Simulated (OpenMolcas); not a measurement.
# Pt⁴⁺ among point charges: CASSCF and CASPT2 levels and susceptibility, part 2 of 2

How does a field of 4 point charges split the states of Pt⁴⁺, and what χT follows?

OpenMolcas 26.06; ANO-RCC-VDZP, DKH2, active space 6 electrons in 5 orbitals (5d), orbitals: per spin and parity. Surroundings: 4 point charges of -2.5 e arranged as a tetrahedron (Td), 2.08 Å from the ion.

## 7. CASPT2: IPEA 0.25, imaginary shift 0.1 (closed shells correlated: 4f 5s 5p)

The input, a.inp:

```
>>> COPY JOB001 $Project.JobIph
&CASPT2
Multistate=5 1 2 3 4 5
NoMult
Frozen=23
IPEA=0.25
Imaginary=0.1
MaxIter=60
WThr=0.0 0.3 0.05
PrWF=0.5
NoMix
>>> COPY JOB002 $Project.JobIph
&CASPT2
Multistate=45 1 2 3 4 5 6 7 8 9 10 11 12 13 14 15 16 17 18 19 20 21 22
23 24 25 26 27 28 29 30 31 32 33 34 35 36 37 38 39 40 41 42 43 44 45
NoMult
Frozen=23
IPEA=0.25
Imaginary=0.1
MaxIter=60
WThr=0.0 0.3 0.05
PrWF=0.5
NoMix
>>> COPY JOB003 $Project.JobIph
&CASPT2
Multistate=50 1 2 3 4 5 6 7 8 9 10 11 12 13 14 15 16 17 18 19 20 21 22
23 24 25 26 27 28 29 30 31 32 33 34 35 36 37 38 39 40 41 42 43 44 45 46
47 48 49 50
NoMult
Frozen=23
IPEA=0.25
Imaginary=0.1
MaxIter=60
WThr=0.0 0.3 0.05
PrWF=0.5
NoMix
```

Standard output:

```text
Orbital specifications:
      -----------------------

      Symmetry species                           1
                                                 a
      Frozen orbitals                           23
      Inactive orbitals                         11
      Active orbitals                            5
      Secondary orbitals                        20
      Deleted orbitals                           0
      Number of basis functions                 59
Type of calculation                        SS-CASPT2
      Fock operator                              state-specific
      IPEA shift                                 0.25
      Real shift                                 0.00
      Imaginary shift                            0.10
      The input orbitals will be transformed to quasi-canonical
Reference energy:      -18402.5639115604
      E2 (Non-variational):      -0.2665189236
      Shift correction:          -0.0001121739
      E2 (Variational):          -0.2666310976
      Total energy:          -18402.8305426580
      Residual norm:              0.0000001291
      Reference weight:           0.95273
      Contributions to the CASPT2 correlation energy
      Active & Virtual Only:         -0.0685855899
      One Inactive Excited:          -0.1126157512
      Two Inactive Excited:          -0.0853175826
Reference energy:      -18402.5639115604
      E2 (Non-variational):      -0.2664159831
      Shift correction:          -0.0001073041
      E2 (Variational):          -0.2665232872
      Total energy:          -18402.8304348476
      Residual norm:              0.0000001123
      Reference weight:           0.95296
      Contributions to the CASPT2 correlation energy
      Active & Virtual Only:         -0.0684802312
      One Inactive Excited:          -0.1126180541
      Two Inactive Excited:          -0.0853176978
::    CASPT2 Root  1     Total energy: -18402.83054266
::    CASPT2 Root  2     Total energy: -18402.83043485
::    CASPT2 Root  3     Total energy: -18402.81443074
::    CASPT2 Root  4     Total energy: -18402.81496150
::    CASPT2 Root  5     Total energy: -18402.81496156
Orbital specifications:
      -----------------------

      Symmetry species                           1
                                                 a
      Frozen orbitals                           23
      Inactive orbitals                         11
      Active orbitals                            5
      Secondary orbitals                        20
      Deleted orbitals                           0
      Number of basis functions                 59
Type of calculation                        SS-CASPT2
      Fock operator                              state-specific
      IPEA shift                                 0.25
      Real shift                                 0.00
      Imaginary shift                            0.10
      The input orbitals will be transformed to quasi-canonical
Reference energy:      -18402.4830329611
      E2 (Non-variational):      -0.2689397387
      Shift correction:          -0.0001049185
      E2 (Variational):          -0.2690446573
      Total energy:          -18402.7520776183
      Residual norm:              0.0000008006
      Reference weight:           0.95295
      Contributions to the CASPT2 correlation energy
      Active & Virtual Only:         -0.0686923888
      One Inactive Excited:          -0.1152506876
      Two Inactive Excited:          -0.0849966623
Reference energy:      -18402.4830329610
      E2 (Non-variational):      -0.2690335943
      Shift correction:          -0.0001056515
      E2 (Variational):          -0.2691392458
      Total energy:          -18402.7521722068
      Residual norm:              0.0000008536
      Reference weight:           0.95289
      Contributions to the CASPT2 correlation energy
      Active & Virtual Only:         -0.0687321441
      One Inactive Excited:          -0.1153115113
      Two Inactive Excited:          -0.0849899389
::    CASPT2 Root  1     Total energy: -18402.75207762
::    CASPT2 Root  2     Total energy: -18402.75217221
::    CASPT2 Root  3     Total energy: -18402.75210492
::    CASPT2 Root  4     Total energy: -18402.74478284
::    CASPT2 Root  5     Total energy: -18402.74482404
::    CASPT2 Root  6     Total energy: -18402.74022450
::    CASPT2 Root  7     Total energy: -18402.74021472
::    CASPT2 Root  8     Total energy: -18402.74020447
::    CASPT2 Root  9     Total energy: -18402.74260023
::    CASPT2 Root 10     Total energy: -18402.74257077
::    CASPT2 Root 11     Total energy: -18402.74276357
::    CASPT2 Root 12     Total energy: -18402.73635751
::    CASPT2 Root 13     Total energy: -18402.72943186
::    CASPT2 Root 14     Total energy: -18402.72945856
::    CASPT2 Root 15     Total energy: -18402.72936388
::    CASPT2 Root 16     Total energy: -18402.72916925
::    CASPT2 Root 17     Total energy: -18402.72694042
::    CASPT2 Root 18     Total energy: -18402.72693100
::    CASPT2 Root 19     Total energy: -18402.72687094
::    CASPT2 Root 20     Total energy: -18402.72242039
::    CASPT2 Root 21     Total energy: -18402.72241882
::    CASPT2 Root 22     Total energy: -18402.72106232
::    CASPT2 Root 23     Total energy: -18402.72106877
::    CASPT2 Root 24     Total energy: -18402.72108002
::    CASPT2 Root 25     Total energy: -18402.71429976
::    CASPT2 Root 26     Total energy: -18402.71423745
::    CASPT2 Root 27     Total energy: -18402.71437281
::    CASPT2 Root 28     Total energy: -18402.71089016
::    CASPT2 Root 29     Total energy: -18402.71086357
::    CASPT2 Root 30     Total energy: -18402.71089060
Orbital specifications:
      -----------------------

      Symmetry species                           1
                                                 a
      Frozen orbitals                           23
      Inactive orbitals                         11
      Active orbitals                            5
      Secondary orbitals                        20
      Deleted orbitals                           0
      Number of basis functions                 59
Type of calculation                        SS-CASPT2
      Fock operator                              state-specific
      IPEA shift                                 0.25
      Real shift                                 0.00
      Imaginary shift                            0.10
      The input orbitals will be transformed to quasi-canonical
Reference energy:      -18402.4388394265
      E2 (Non-variational):      -0.2709239807
      Shift correction:          -0.0001081038
      E2 (Variational):          -0.2710320845
      Total energy:          -18402.7098715110
      Residual norm:              0.0000007563
      Reference weight:           0.95213
      Contributions to the CASPT2 correlation energy
      Active & Virtual Only:         -0.0681289623
      One Inactive Excited:          -0.1197152606
      Two Inactive Excited:          -0.0830797578
Reference energy:      -18402.4388394265
      E2 (Non-variational):      -0.2710216509
      Shift correction:          -0.0001080781
      E2 (Variational):          -0.2711297291
      Total energy:          -18402.7099691555
      Residual norm:              0.0000007537
      Reference weight:           0.95210
      Contributions to the CASPT2 correlation energy
      Active & Virtual Only:         -0.0681635451
      One Inactive Excited:          -0.1197660519
      Two Inactive Excited:          -0.0830920539
::    CASPT2 Root  1     Total energy: -18402.70987151
::    CASPT2 Root  2     Total energy: -18402.70996916
::    CASPT2 Root  3     Total energy: -18402.70955423
::    CASPT2 Root  4     Total energy: -18402.70947731
::    CASPT2 Root  5     Total energy: -18402.70990143
::    CASPT2 Root  6     Total energy: -18402.70248438
::    CASPT2 Root  7     Total energy: -18402.70327811
::    CASPT2 Root  8     Total energy: -18402.70300527
::    CASPT2 Root  9     Total energy: -18402.70317086
::    CASPT2 Root 10     Total energy: -18402.70189271
::    CASPT2 Root 11     Total energy: -18402.69891515
::    CASPT2 Root 12     Total energy: -18402.69887435
::    CASPT2 Root 13     Total energy: -18402.69899529
::    CASPT2 Root 14     Total energy: -18402.68865020
::    CASPT2 Root 15     Total energy: -18402.68874639
::    CASPT2 Root 16     Total energy: -18402.68900157
::    CASPT2 Root 17     Total energy: -18402.68942570
::    CASPT2 Root 18     Total energy: -18402.68943363
::    CASPT2 Root 19     Total energy: -18402.68106115
::    CASPT2 Root 20     Total energy: -18402.67517672
::    CASPT2 Root 21     Total energy: -18402.67498569
::    CASPT2 Root 22     Total energy: -18402.67511787
::    CASPT2 Root 23     Total energy: -18402.67940972
::    CASPT2 Root 24     Total energy: -18402.67985841
::    CASPT2 Root 25     Total energy: -18402.66010579
::    CASPT2 Root 26     Total energy: -18402.66297875
::    CASPT2 Root 27     Total energy: -18402.66287494
::    CASPT2 Root 28     Total energy: -18402.66302602
::    CASPT2 Root 29     Total energy: -18402.64771190
::    CASPT2 Root 30     Total energy: -18402.64728250
```

This run took 34 s in all on 1 thread, shared host.

SS-CASPT2: lowest energy less the reference's lowest, -0.2666 hartree; reference weights 0.942 to 0.953.

Spin-free states, with their symmetry labels:

| state | degeneracy | E (cm-1) | free-ion L (%) |
| --- | --- | --- | --- |
| 5E | 2 | 0 | D (100) |
| 5T2 | 3 | 3447 | D (100) |
| 3T1 | 3 | 17200 | H (73) |
| 3E | 2 | 18806 | H (97) |
| 3T1 | 3 | 19280 | H (46) |
| 3T2 | 3 | 19813 | H (72) |
| 3A2 | 1 | 20659 | F (100) |
| 3T1 | 3 | 22182 | H (62) |
| 3A1 | 1 | 22237 | G (100) |
| 3T2 | 3 | 22732 | F (63) |
| 3E | 2 | 23718 | G (93) |
| 3T1 | 3 | 24015 | G (69) |
| 3T1 | 3 | 25500 | F (43) |
| 3T2 | 3 | 26251 | G (88) |
| 1E | 2 | 26462 | I (90) |
| 1T2 | 3 | 26522 | I (69) |
| 1T2 | 3 | 27947 | G (52) |
| 1A2 | 1 | 28094 | I (99) |
| 1A1 | 1 | 28224 | I (53) |
| 3E | 2 | 28560 | D (95) |
| 1T1 | 3 | 28874 | I (61) |
| 3T2 | 3 | 29713 | D (97) |
| 1E | 2 | 30959 | G (93) |
| 1T2 | 3 | 31097 | I (82) |

With spin-orbit coupling:

```
E (cm-1)  Degeneracy  Label  2S+1
       0           1     A1     5
     210           3     T1     5
     220           2      E     5
     640           3     T2     5
    7010           1     A2     5
    7020           2      E     5
    7060           3     T2     5
    9280           3     T2     5
    9730           3     T1     5
   12690           3     T1     5
   12700           1     A1     5
   16880           3     T2     3
   18150           2      E     3
   18880           3     T1     3
   19280           1     A1     3
   22700           2      E     3
   22860           3     T2     3
   22960           1     A1     3
   23000           3     T1     3
   23070           3     T2     3
   23110           3     T1     3
   23470           2      E     3
   23660           1     A2     3
   23660           3     T1     3
```

Powder χT (cm³ K/mol): 0.07 at 2 K, 0.17 at 5 K, 0.35 at 10 K, 0.69 at 20 K, 1.74 at 50 K, 3.26 at 100 K, 4.03 at 150 K, 4.39 at 200 K, 4.58 at 250 K, 4.70 at 300 K.

## 8. The methods side by side

A. CASSCF
B. SS-CASPT2, IPEA 0.25, imaginary shift 0.1 (closed shells correlated: 4f 5s 5p)

```
method  ground state  first state of that spin (cm-1)  first gap with spin-orbit (cm-1)  χT at 300 K
     A            5E                         5T2 3443                             198.3         4.71
     B            5E                         5T2 3447                             208.2         4.70
```

## 9. Summary of results

The summary covers parts 1 to 2.

| quantity | value |
| --- | --- |
| method | SS-CASPT2, IPEA 0.25, imaginary shift 0.1 (closed shells correlated: 4f 5s 5p) |
| spin-free ground state | 5E, 2-fold in its orbital part |
| first state of the same spin within the active space | 5T2 at 3450 cm⁻¹ |
| lowest level | 1-fold A1 |
| next level | 208.2 cm⁻¹ |
| χT at 300 K | 4.70 cm³ K/mol |
| effective moment at 300 K | 6.13 μB |

Cost by method:

```
                                                 method  time of its own steps  time with the reference
                                              A. CASSCF                   44 s                     44 s
B. SS-CASPT2, IPEA 0.25, imaginary shift 0.1, +4f 5s 5p                   34 s                     77 s
```

Times are of one thread on a shared host.

What this shows: The spin-free ground state (5E) comes to 100 % from free-ion D terms and keeps the highest spin of the shell. χT at 300 K is 4.70, against 3.01 cm³ K/mol for the spin alone, so orbital moment adds to it. An active space of the d shell alone favours high spin; real ions in strong fields can be low spin. CASPT2 does not keep the components of a term degenerate, and the means are used. An orbital doublet at a regular site is open to a Jahn-Teller distortion, which this geometry leaves out. The field of point charges can differ much from that of real complexes. Point charges carry no covalency, so the field is a model and not that of real ligands.
